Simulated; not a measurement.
# C3H3F5: one molecule under many settings

How do the results and run time of C3H3F5 respond when the settings are drawn wide?

The runs use an electronic-structure code, Gaussian basis; the settings change from run to run.

**1. The geometry**

The structure was relaxed beforehand with PBE0-D4 in a triple-zeta def2 set.

SMILES `FCC(F)C(F)(F)F`, 11 atoms, charge 0, spin multiplicity 1.

Atoms are counted from 1 here; the program's logs count them from 0.

Bond lengths: F1–C2 1.374 Å, C2–C3 1.508 Å, C2–H9 1.093 Å, C2–H10 1.093 Å, C3–F4 1.369 Å, C3–C5 1.524 Å, C3–H11 1.095 Å, C5–F6 1.328 Å, C5–F7 1.335 Å, C5–F8 1.339 Å. Angles: F1–C2–C3 109.1°, F1–C2–H9 108.7°, F1–C2–H10 108.7°, C3–C2–H9 110.0°, C3–C2–H10 110.3°, H9–C2–H10 109.9°, C2–C3–F4 110.3°, C2–C3–C5 111.9°, C2–C3–H11 110.2°, F4–C3–C5 108.1°, F4–C3–H11 108.6°, C5–C3–H11 107.7°, C3–C5–F6 111.2°, C3–C5–F7 111.8°, C3–C5–F8 109.8°, F6–C5–F7 108.0°, F6–C5–F8 108.1°, F7–C5–F8 107.9°.

**2. CAM-B3LYP/def2-TZVP**

Options: high accuracy.

Contents of in.yaml:

```yaml
crystal:
  periodic: [false, false, false]
  atoms:
    - {symbol: F, position_ang: [-0.899918, -2.106039, -0.801764]}
    - {symbol: C, position_ang: [-0.166859, -0.945643, -0.855288]}
    - {symbol: C, position_ang: [-0.435574, -0.134899, 0.387446]}
    - {symbol: F, position_ang: [-1.695354, 0.399404, 0.341759]}
    - {symbol: C, position_ang: [0.559047, 1.008945, 0.545241]}
    - {symbol: F, position_ang: [0.256663, 1.766139, 1.594020]}
    - {symbol: F, position_ang: [0.587654, 1.792588, -0.535017]}
    - {symbol: F, position_ang: [1.790052, 0.516250, 0.728688]}
    - {symbol: H, position_ang: [-0.466248, -0.381757, -1.742084]}
    - {symbol: H, position_ang: [0.893769, -1.202875, -0.918496]}
    - {symbol: H, position_ang: [-0.358031, -0.769112, 1.276297]}
basis:
  gaussian: {orbitals: def2-TZVP}
hamiltonian: {xc: {name: CAM-B3LYP}}
accuracy: high
output: {forces: true}
```

Started as:

```sh
$ dft run in.yaml --threads 4 --pin off --events-out ev --progress --plain --max-ram 11315MiB
```

Output:

```text
Functional definition: CAM-B3LYP
  name "CAM-B3LYP"
  cite "Yanai, Tew & Handy, Chem. Phys. Lett. 393, 51 (2004) doi:10.1016/j.cplett.2004.06.011"
  cite "Iikura, Tsuneda, Yanai & Hirao, J. Chem. Phys. 115, 3540 (2001) doi:10.1063/1.1383587"
  cite "Becke, Phys. Rev. A 38, 3098 (1988) doi:10.1103/PhysRevA.38.3098"
  cite "Lee, Yang & Parr, Phys. Rev. B 37, 785 (1988) doi:10.1103/PhysRevB.37.785"
  cite "Vosko, Wilk & Nusair, Can. J. Phys. 58, 1200 (1980) doi:10.1139/p80-159"
  parameter alpha = 0.19
  parameter beta = 0.46
  parameter omega = 0.33/bohr
  parameter ac = 0.81
  # Exact exchange under (alpha + beta erf(omega r))/r, Becke's under what is left of 1/r.
  exchange = (1 - alpha - beta)*b88_x + beta*b88_x_sr(omega) + alpha*exact_x + beta*exact_x_lr(omega)
  correlation = (1 - ac)*vwn5_c + ac*lyp_c
4774 factors; integrals over basis functions are off by at most 4.4e-8 eV
518 factors; integrals over basis functions are off by at most 2.0e-9 eV
mean field evaluation 1: about -16742.7169 eV, gradient 5.3e1 eV
mean field evaluation 2: about -16742.1546 eV, gradient 6.1e1 eV
mean field evaluation 4: about -16746.7757 eV, gradient 2.1e0 eV
mean field evaluation 8: about -16747.0345 eV, gradient 1.8e-1 eV
mean field evaluation 16: about -16747.0346 eV, gradient 8.3e-5 eV
mean field -16747.03459207 eV, -615.4421697109 hartree, gradient 8.8e-8 eV, S^2 0.000000; 0 other end points of the search recorded, 0 dependent functions left out
the calculation of the forces begins
reference -16747.03461039 eV, -615.4421703842 hartree; 33, 33 occupied and 233, 233 virtual orbitals, 4774 factors
Total energy: -16747.03461039 eV, -615.4421703842 hartree
Atom 0 at    -0.899918    -2.106039    -0.801764 Å, force    -0.077224    -0.115749     0.017987 eV/Å
Atom 1 at    -0.166859    -0.945643    -0.855288 Å, force     0.141098     0.184109    -0.095293 eV/Å
Atom 2 at    -0.435574    -0.134899     0.387446 Å, force     0.168793    -0.120112     0.088088 eV/Å
Atom 3 at    -1.695354     0.399404     0.341759 Å, force    -0.097445     0.055546    -0.014240 eV/Å
Atom 4 at     0.559047     1.008945     0.545241 Å, force    -0.127698    -0.080558    -0.002146 eV/Å
Atom 5 at     0.256663     1.766139     1.594020 Å, force    -0.010679     0.049518     0.063959 eV/Å
Atom 6 at     0.587654     1.792588    -0.535017 Å, force     0.010956     0.049178    -0.069396 eV/Å
Atom 7 at     1.790052     0.516250     0.728688 Å, force     0.084669    -0.024514     0.008809 eV/Å
Atom 8 at    -0.466248    -0.381757    -1.742084 Å, force     0.007513    -0.048829     0.058812 eV/Å
Atom 9 at     0.893769    -1.202875    -0.918496 Å, force    -0.078952     0.002236     0.005254 eV/Å
Atom 10 at    -0.358031    -0.769112     1.276297 Å, force    -0.021030     0.049175    -0.061835 eV/Å
Dipole moment:     0.248505    -0.131650    -0.062274 e Å
```

It took 21 s on 4 threads of Arm Neoverse V2, shared host; peak memory 2.4 GiB.

Largest force 0.251 eV/Å, dipole 1.38 D.

**3. wPBEh/def2-mTZVPP**

Options: density fitting with def2-universal-jkfit, the search for lower states set to full.

Changes to in.yaml since step 2:

```diff
@@ -15,5 +15,5 @@
 basis:
-  gaussian: {orbitals: def2-TZVP}
-hamiltonian: {xc: {name: CAM-B3LYP}}
-accuracy: high
+  gaussian: {orbitals: def2-mTZVPP, fitting: {mean_field: def2-universal-jkfit}}
+hamiltonian: {xc: {name: wPBEh}}
+scf: {lower_state_search: full}
 output: {forces: true}
```

Launched as before.

Output:

```text
Functional definition: wPBEh
  name "wPBEh"
  cite "Heyd, Scuseria & Ernzerhof, J. Chem. Phys. 118, 8207 (2003) doi:10.1063/1.1564060"
  cite "Krukau, Vydrov, Izmaylov & Scuseria, J. Chem. Phys. 125, 224106 (2006) doi:10.1063/1.2404663"
  cite "Heyd & Scuseria, J. Chem. Phys. 120, 7274 (2004) doi:10.1063/1.1668634"
  cite "Ernzerhof & Perdew, J. Chem. Phys. 109, 3313 (1998) doi:10.1063/1.476928"
  cite "Perdew, Burke & Ernzerhof, Phys. Rev. Lett. 77, 3865 (1996) doi:10.1103/PhysRevLett.77.3865"
  parent pbe
  parameter a = 0.25
  parameter omega = 0.11/bohr
  exchange = wpbe_x - a*pbe_x_sr(omega) + a*exact_x_sr(omega)
  correlation = pbe_c
664 factors; integrals over basis functions are off by at most 1.6e0 eV
664 factors; integrals over basis functions are off by at most 1.8e-7 eV
mean field evaluation 1: about -16732.3632 eV, gradient 5.0e1 eV
mean field evaluation 2: about -16732.3671 eV, gradient 5.0e1 eV
mean field evaluation 4: about -16735.9873 eV, gradient 7.8e0 eV
mean field evaluation 8: about -16736.0936 eV, gradient 4.7e-2 eV
mean field -16736.09310210 eV, -615.0400773709 hartree, gradient 8.5e-5 eV, S^2 0.000000; 0 other end points of the search recorded, 0 dependent functions left out
the calculation of the forces begins
reference -16736.09312666 eV, -615.0400782734 hartree; 33, 33 occupied and 159, 159 virtual orbitals, 664 factors
Total energy: -16736.09312666 eV, -615.0400782734 hartree
Atom 0 at    -0.899918    -2.106039    -0.801764 Å, force    -0.091304    -0.150876     0.010077 eV/Å
Atom 1 at    -0.166859    -0.945643    -0.855288 Å, force     0.103219     0.142378    -0.051854 eV/Å
Atom 2 at    -0.435574    -0.134899     0.387446 Å, force     0.125966    -0.092583     0.053762 eV/Å
Atom 3 at    -1.695354     0.399404     0.341759 Å, force    -0.162018     0.073645    -0.008636 eV/Å
Atom 4 at     0.559047     1.008945     0.545241 Å, force    -0.112006    -0.082453    -0.013509 eV/Å
Atom 5 at     0.256663     1.766139     1.594020 Å, force    -0.045027     0.105994     0.156488 eV/Å
Atom 6 at     0.587654     1.792588    -0.535017 Å, force     0.001911     0.108282    -0.164505 eV/Å
Atom 7 at     1.790052     0.516250     0.728688 Å, force     0.176325    -0.087860     0.019984 eV/Å
Atom 8 at    -0.466248    -0.381757    -1.742084 Å, force    -0.006046     0.002298    -0.014437 eV/Å
Atom 9 at     0.893769    -1.202875    -0.918496 Å, force     0.015631    -0.013664    -0.003250 eV/Å
Atom 10 at    -0.358031    -0.769112     1.276297 Å, force    -0.006652    -0.005161     0.015879 eV/Å
Dipole moment:     0.248580    -0.122986    -0.060597 e Å
```

Run time: 2.5 s. Hardware: 4 threads of Arm Neoverse V2, shared host; peak memory 0.57 GiB.

Largest force 0.198 eV/Å, dipole 1.36 D.

**4. wPBEh/def2-mTZVPP**

Options: charge +1, multiplicity 2, a point charge of -1.00 e beside it, the search for lower states set to light.

Changes to in.yaml since step 3:

```diff
@@ -15,5 +15,6 @@
 basis:
-  gaussian: {orbitals: def2-mTZVPP, fitting: {mean_field: def2-universal-jkfit}}
+  gaussian: {orbitals: def2-mTZVPP, point_charges: [{charge: -1.00, position_ang: [6.478, 0.702, 0.705]}]}
+total_charge: 1
+magnetization: {spin_polarized: true, initial_magnetization: 1}
 hamiltonian: {xc: {name: wPBEh}}
-scf: {lower_state_search: full}
-output: {forces: true}
+scf: {lower_state_search: light}
```

Same command.

Output:

```text
Functional definition: wPBEh
  name "wPBEh"
  cite "Heyd, Scuseria & Ernzerhof, J. Chem. Phys. 118, 8207 (2003) doi:10.1063/1.1564060"
  cite "Krukau, Vydrov, Izmaylov & Scuseria, J. Chem. Phys. 125, 224106 (2006) doi:10.1063/1.2404663"
  cite "Heyd & Scuseria, J. Chem. Phys. 120, 7274 (2004) doi:10.1063/1.1668634"
  cite "Ernzerhof & Perdew, J. Chem. Phys. 109, 3313 (1998) doi:10.1063/1.476928"
  cite "Perdew, Burke & Ernzerhof, Phys. Rev. Lett. 77, 3865 (1996) doi:10.1103/PhysRevLett.77.3865"
  parent pbe
  parameter a = 0.25
  parameter omega = 0.11/bohr
  exchange = wpbe_x - a*pbe_x_sr(omega) + a*exact_x_sr(omega)
  correlation = pbe_c
1541 factors; their error is unknown
101 factors; integrals over basis functions are off by at most 2.2e-7 eV
mean field evaluation 1: about -16718.3327 eV, gradient 4.8e1 eV
mean field evaluation 2: about -16709.2839 eV, gradient 7.3e1 eV
mean field evaluation 4: about -16723.8615 eV, gradient 1.9e1 eV
mean field evaluation 8: about -16725.6580 eV, gradient 9.1e-1 eV
mean field evaluation 16: about -16725.7576 eV, gradient 8.6e-2 eV
mean field evaluation 32: about -16725.7948 eV, gradient 5.3e-5 eV
mean field -16725.79484225 eV, -614.6616233017 hartree, gradient 1.5e-5 eV, S^2 0.753412; 6 other end points of the search recorded, 0 dependent functions left out
reference -16725.79486685 eV, -614.6616242057 hartree; 33, 32 occupied and 159, 160 virtual orbitals, 1541 factors
Total energy: -16725.79486685 eV, -614.6616242057 hartree
```

Run time: 13 s. Hardware: 4 threads of Arm Neoverse V2, shared host; peak memory 0.89 GiB.

⟨S²⟩ 0.753.

**5. PBE0/x2c-TZVPPall**

Set apart from the defaults: atoms shaken by 0.08 Å, D3(BJ) dispersion, relativity set to none, the search for lower states set to light.

Contents of in.yaml:

```yaml
crystal:
  periodic: [false, false, false]
  atoms:
    - {symbol: F, position_ang: [-0.989895, -2.115519, -0.893842]}
    - {symbol: C, position_ang: [-0.062949, -0.919395, -0.898092]}
    - {symbol: C, position_ang: [-0.515097, -0.172183, 0.252166]}
    - {symbol: F, position_ang: [-1.714515, 0.347820, 0.395889]}
    - {symbol: C, position_ang: [0.744688, 1.009512, 0.735776]}
    - {symbol: F, position_ang: [0.262005, 1.773982, 1.594345]}
    - {symbol: F, position_ang: [0.556607, 1.784382, -0.433970]}
    - {symbol: F, position_ang: [1.810636, 0.440340, 0.578658]}
    - {symbol: H, position_ang: [-0.458831, -0.386699, -1.583559]}
    - {symbol: H, position_ang: [0.795316, -1.248953, -0.917393]}
    - {symbol: H, position_ang: [-0.446866, -0.847657, 1.343812]}
basis:
  gaussian: {orbitals: x2c-TZVPPall}
hamiltonian: {xc: {name: PBE0}, dispersion: d3bj, pseudopotentials: {relativity: none}}
scf: {lower_state_search: light}
output: {forces: true}
```

Same command.

Output:

```text
Functional definition: PBE0
  name "PBE0"
  cite "Adamo & Barone, J. Chem. Phys. 110, 6158 (1999) doi:10.1063/1.478522"
  cite "Perdew, Burke & Ernzerhof, Phys. Rev. Lett. 77, 3865 (1996) doi:10.1103/PhysRevLett.77.3865"
  parent pbe
  parameter a = 0.25
  parameter kappa = 0.804
  parameter beta = 0.06672455060314922
  exchange = (1 - a)*pbe_x(kappa = kappa, mu = beta*pi^2/3) + a*exact_x
  correlation = pbe_c(beta = beta)
1497 factors; their error is unknown
mean field evaluation 1: about -16724.2970 eV, gradient 5.5e1 eV
mean field evaluation 2: about -16720.9791 eV, gradient 7.2e1 eV
mean field evaluation 4: about -16729.5297 eV, gradient 3.1e0 eV
mean field evaluation 8: about -16729.5439 eV, gradient 7.4e-2 eV
mean field evaluation 16: about -16729.5886 eV, gradient 1.1e-3 eV
mean field -16729.58862348 eV, -614.8010421905 hartree, gradient 4.1e-5 eV, S^2 0.000000; 0 other end points of the search recorded, 0 dependent functions left out
the calculation of the forces begins
reference -16729.58864539 eV, -614.8010429955 hartree; 33, 33 occupied and 257, 257 virtual orbitals, 1497 factors
WARN: the results are in doubt because the basis set is contracted for relativity, which is off
Total energy: -16729.75364104 eV, -614.8071064741 hartree
Atom 0 at    -0.989895    -2.115519    -0.893842 Å, force     1.659467     1.313294    -0.256401 eV/Å
Atom 1 at    -0.062949    -0.919395    -0.898092 Å, force   -10.297038    -1.827046     4.369200 eV/Å
Atom 2 at    -0.515097    -0.172183     0.252166 Å, force     4.524671    -0.928870     9.492001 eV/Å
Atom 3 at    -1.714515     0.347820     0.395889 Å, force    -1.006992     0.854812    -1.664642 eV/Å
Atom 4 at     0.744688     1.009512     0.735776 Å, force   -10.224213    -1.628509    -8.625793 eV/Å
Atom 5 at     0.262005     1.773982     1.594345 Å, force     1.184144     1.349977     4.403159 eV/Å
Atom 6 at     0.556607     1.784382    -0.433970 Å, force     1.207856     0.785708    -0.266246 eV/Å
Atom 7 at     1.810636     0.440340     0.578658 Å, force     5.728761    -1.264817     2.119537 eV/Å
Atom 8 at    -0.458831    -0.386699    -1.583559 Å, force    -1.668452     3.275283    -6.181668 eV/Å
Atom 9 at     0.795316    -1.248953    -0.917393 Å, force     8.778524    -2.903156    -0.249825 eV/Å
Atom 10 at    -0.446866    -0.847657     1.343812 Å, force     0.113272     0.973323    -3.139324 eV/Å
Dipole moment:     0.534637     0.091088     0.171170 e Å
In doubt: the basis set is contracted for relativity, which is off
```

It took 4.9 s on 4 threads of Arm Neoverse V2, shared host; peak memory 0.93 GiB.

Largest force 13.476 eV/Å, dipole 2.73 D. The log holds a warning on this run.

**6. r2SCAN50/6-31G**

Contents of in.yaml:

```yaml
crystal:
  periodic: [false, false, false]
  atoms:
    - {symbol: F, position_ang: [-0.899918, -2.106039, -0.801764]}
    - {symbol: C, position_ang: [-0.166859, -0.945643, -0.855288]}
    - {symbol: C, position_ang: [-0.435574, -0.134899, 0.387446]}
    - {symbol: F, position_ang: [-1.695354, 0.399404, 0.341759]}
    - {symbol: C, position_ang: [0.559047, 1.008945, 0.545241]}
    - {symbol: F, position_ang: [0.256663, 1.766139, 1.594020]}
    - {symbol: F, position_ang: [0.587654, 1.792588, -0.535017]}
    - {symbol: F, position_ang: [1.790052, 0.516250, 0.728688]}
    - {symbol: H, position_ang: [-0.466248, -0.381757, -1.742084]}
    - {symbol: H, position_ang: [0.893769, -1.202875, -0.918496]}
    - {symbol: H, position_ang: [-0.358031, -0.769112, 1.276297]}
basis:
  gaussian: {orbitals: 6-31G}
hamiltonian: {xc: {name: r2SCAN50}}
```

Same command.

Output:

```text
Functional definition: r2SCAN50
  name "r2SCAN50"
  cite "Bursch, Neugebauer, Ehlert & Grimme, J. Chem. Phys. 156, 134105 (2022) doi:10.1063/5.0086040"
  cite "Furness, Kaplan, Ning, Perdew & Sun, J. Phys. Chem. Lett. 11, 8208 (2020) doi:10.1021/acs.jpclett.0c02405"
  cite "Furness, Kaplan, Ning, Perdew & Sun, J. Phys. Chem. Lett. 11, 9248 (2020) doi:10.1021/acs.jpclett.0c03077"
  parent r2scan
  parameter a = 0.5
  parameter k0 = 0.174
  parameter k1 = 0.065
  parameter a1 = 4.9479
  exchange = (1 - a)*r2scan_x(k0 = k0, k1 = k1, a1 = a1) + a*exact_x
  correlation = r2scan_c
852 factors; integrals over basis functions are off by at most 1.7e-4 eV
mean field evaluation 1: about -16723.7081 eV, gradient 4.4e1 eV
mean field evaluation 2: about -16724.0487 eV, gradient 4.6e1 eV
mean field evaluation 4: about -16727.3687 eV, gradient 2.3e0 eV
mean field evaluation 8: about -16727.9402 eV, gradient 1.1e-1 eV
mean field evaluation 16: about -16727.9403 eV, gradient 7.2e-5 eV
mean field -16727.94030013 eV, -614.7404674245 hartree, gradient 7.2e-5 eV, S^2 0.000000; 0 other end points of the search recorded, 0 dependent functions left out
reference -16727.94030272 eV, -614.7404675199 hartree; 33, 33 occupied and 45, 45 virtual orbitals, 852 factors
Total energy: -16727.94030272 eV, -614.7404675199 hartree
```

Run time: 1.9 s. Hardware: 4 threads of Arm Neoverse V2, shared host.

**7. r2SCAN0/6-31G***

Set apart from the defaults: charge -1, multiplicity 2, atoms shaken by 0.15 Å, a grid of angular degree 11, finite nuclei, D3(BJ) dispersion, the search for lower states set to light.

Contents of in.yaml:

```yaml
crystal:
  periodic: [false, false, false]
  atoms:
    - {symbol: F, position_ang: [-0.818654, -2.135339, -0.853665]}
    - {symbol: C, position_ang: [-0.087626, -0.843568, -0.777582]}
    - {symbol: C, position_ang: [-0.356678, -0.172741, 0.400358]}
    - {symbol: F, position_ang: [-1.954829, 0.805870, 0.459693]}
    - {symbol: C, position_ang: [0.623738, 1.136768, 0.452932]}
    - {symbol: F, position_ang: [0.229156, 1.823456, 1.714460]}
    - {symbol: F, position_ang: [0.677523, 1.523830, -0.418911]}
    - {symbol: F, position_ang: [1.662443, 0.643645, 0.748592]}
    - {symbol: H, position_ang: [-0.287699, -0.407418, -1.879929]}
    - {symbol: H, position_ang: [1.009012, -1.215030, -0.924446]}
    - {symbol: H, position_ang: [-0.165612, -0.990785, 1.463500]}
basis:
  gaussian: {orbitals: "6-31G*", final_grid: {core_spheres: 5, valence_spheres: 4, degree: 11}, nuclear_model: gaussian}
total_charge: -1
magnetization: {spin_polarized: true, initial_magnetization: 1}
hamiltonian: {xc: {name: r2SCAN0}, dispersion: d3bj}
scf: {lower_state_search: light}
output: {forces: true}
```

Same command.

Output:

```text
Warning: the engine holds no damping parameters fitted to this dispersion correction and functional, so the run takes those fitted to r2scan0 beside the three-body term, which d3bj leaves out (hamiltonian.dispersion, under Limitations)
Functional definition: r2SCAN0
  name "r2SCAN0"
  cite "Bursch, Neugebauer, Ehlert & Grimme, J. Chem. Phys. 156, 134105 (2022) doi:10.1063/5.0086040"
  cite "Furness, Kaplan, Ning, Perdew & Sun, J. Phys. Chem. Lett. 11, 8208 (2020) doi:10.1021/acs.jpclett.0c02405"
  cite "Furness, Kaplan, Ning, Perdew & Sun, J. Phys. Chem. Lett. 11, 9248 (2020) doi:10.1021/acs.jpclett.0c03077"
  parent r2scan
  parameter a = 0.25
  parameter k0 = 0.174
  parameter k1 = 0.065
  parameter a1 = 4.9479
  exchange = (1 - a)*r2scan_x(k0 = k0, k1 = k1, a1 = a1) + a*exact_x
  correlation = r2scan_c
1158 factors; integrals over basis functions are off by at most 8.7e-4 eV
mean field evaluation 1: about -16717.2400 eV, gradient 3.1e1 eV
mean field evaluation 2: about -16713.2461 eV, gradient 4.8e1 eV
mean field evaluation 4: about -16721.2510 eV, gradient 3.5e0 eV
mean field evaluation 8: about -16721.3829 eV, gradient 5.1e-1 eV
mean field evaluation 16: about -16721.3848 eV, gradient 4.2e-3 eV
mean field -16721.38479096 eV, -614.4995569059 hartree, gradient 2.9e-5 eV, S^2 0.757809; 0 other end points of the search recorded, 0 dependent functions left out
the calculation of the forces begins
reference -16721.38479546 eV, -614.4995570713 hartree; 34, 33 occupied and 92, 93 virtual orbitals, 1158 factors
Total energy: -16721.44737613 eV, -614.5018568686 hartree
Atom 0 at    -0.818654    -2.135339    -0.853665 Å, force     0.757813     1.188924     0.095552 eV/Å
Atom 1 at    -0.087626    -0.843568    -0.777582 Å, force     0.605349    -3.517149    -4.410223 eV/Å
Atom 2 at    -0.356678    -0.172741     0.400358 Å, force     0.565775     0.260966     5.108696 eV/Å
Atom 3 at    -1.954829     0.805870     0.459693 Å, force    -0.766526     0.591736    -0.255853 eV/Å
Atom 4 at     0.623738     1.136768     0.452932 Å, force   -15.364671   -27.284974    50.803630 eV/Å
Atom 5 at     0.229156     1.823456     1.714460 Å, force     0.788387     1.247075    -2.314344 eV/Å
Atom 6 at     0.677523     1.523830    -0.418911 Å, force     1.316439    29.597959   -53.902171 eV/Å
Atom 7 at     1.662443     0.643645     0.748592 Å, force    13.307914    -4.760121     5.521009 eV/Å
Atom 8 at    -0.287699    -0.407418    -1.879929 Å, force    -0.006403     0.074970     2.603262 eV/Å
Atom 9 at     1.009012    -1.215030    -0.924446 Å, force    -0.785200     0.026167     0.079180 eV/Å
Atom 10 at    -0.165612    -0.990785     1.463500 Å, force    -0.418876     2.574447    -3.328739 eV/Å
Dipole moment:     1.287384     0.482617    -0.450719 e Å
```

Run time: 2.9 s. Hardware: 4 threads of Arm Neoverse V2, shared host; peak memory 0.4 GiB.

Largest force 61.508 eV/Å, ⟨S²⟩ 0.758.

**8. r2SCAN0/6-31G***

Set apart from the defaults: D4 dispersion.

Contents of in.yaml:

```yaml
crystal:
  periodic: [false, false, false]
  atoms:
    - {symbol: F, position_ang: [-0.899918, -2.106039, -0.801764]}
    - {symbol: C, position_ang: [-0.166859, -0.945643, -0.855288]}
    - {symbol: C, position_ang: [-0.435574, -0.134899, 0.387446]}
    - {symbol: F, position_ang: [-1.695354, 0.399404, 0.341759]}
    - {symbol: C, position_ang: [0.559047, 1.008945, 0.545241]}
    - {symbol: F, position_ang: [0.256663, 1.766139, 1.594020]}
    - {symbol: F, position_ang: [0.587654, 1.792588, -0.535017]}
    - {symbol: F, position_ang: [1.790052, 0.516250, 0.728688]}
    - {symbol: H, position_ang: [-0.466248, -0.381757, -1.742084]}
    - {symbol: H, position_ang: [0.893769, -1.202875, -0.918496]}
    - {symbol: H, position_ang: [-0.358031, -0.769112, 1.276297]}
basis:
  gaussian: {orbitals: "6-31G*"}
hamiltonian: {xc: {name: r2SCAN0}, dispersion: d4}
```

Launched as before.

Output:

```text
Functional definition: r2SCAN0
  name "r2SCAN0"
  cite "Bursch, Neugebauer, Ehlert & Grimme, J. Chem. Phys. 156, 134105 (2022) doi:10.1063/5.0086040"
  cite "Furness, Kaplan, Ning, Perdew & Sun, J. Phys. Chem. Lett. 11, 8208 (2020) doi:10.1021/acs.jpclett.0c02405"
  cite "Furness, Kaplan, Ning, Perdew & Sun, J. Phys. Chem. Lett. 11, 9248 (2020) doi:10.1021/acs.jpclett.0c03077"
  parent r2scan
  parameter a = 0.25
  parameter k0 = 0.174
  parameter k1 = 0.065
  parameter a1 = 4.9479
  exchange = (1 - a)*r2scan_x(k0 = k0, k1 = k1, a1 = a1) + a*exact_x
  correlation = r2scan_c
1294 factors; their error is unknown
mean field evaluation 1: about -16731.5634 eV, gradient 4.3e1 eV
mean field evaluation 2: about -16730.6205 eV, gradient 5.1e1 eV
mean field evaluation 4: about -16734.3828 eV, gradient 1.5e0 eV
mean field evaluation 8: about -16734.3994 eV, gradient 2.6e-2 eV
mean field evaluation 16: about -16734.3698 eV, gradient 7.0e-5 eV
mean field -16734.36984553 eV, -614.9767488600 hartree, gradient 3.2e-5 eV, S^2 0.000000; 0 other end points of the search recorded, 0 dependent functions left out
reference -16734.36984905 eV, -614.9767489892 hartree; 33, 33 occupied and 93, 93 virtual orbitals, 1294 factors
Total energy: -16734.43002925 eV, -614.9789605708 hartree
```

Wall time 2.3 s (4 threads of Arm Neoverse V2, shared host); peak memory 0.29 GiB.

(Continued in part 2 of 2.)
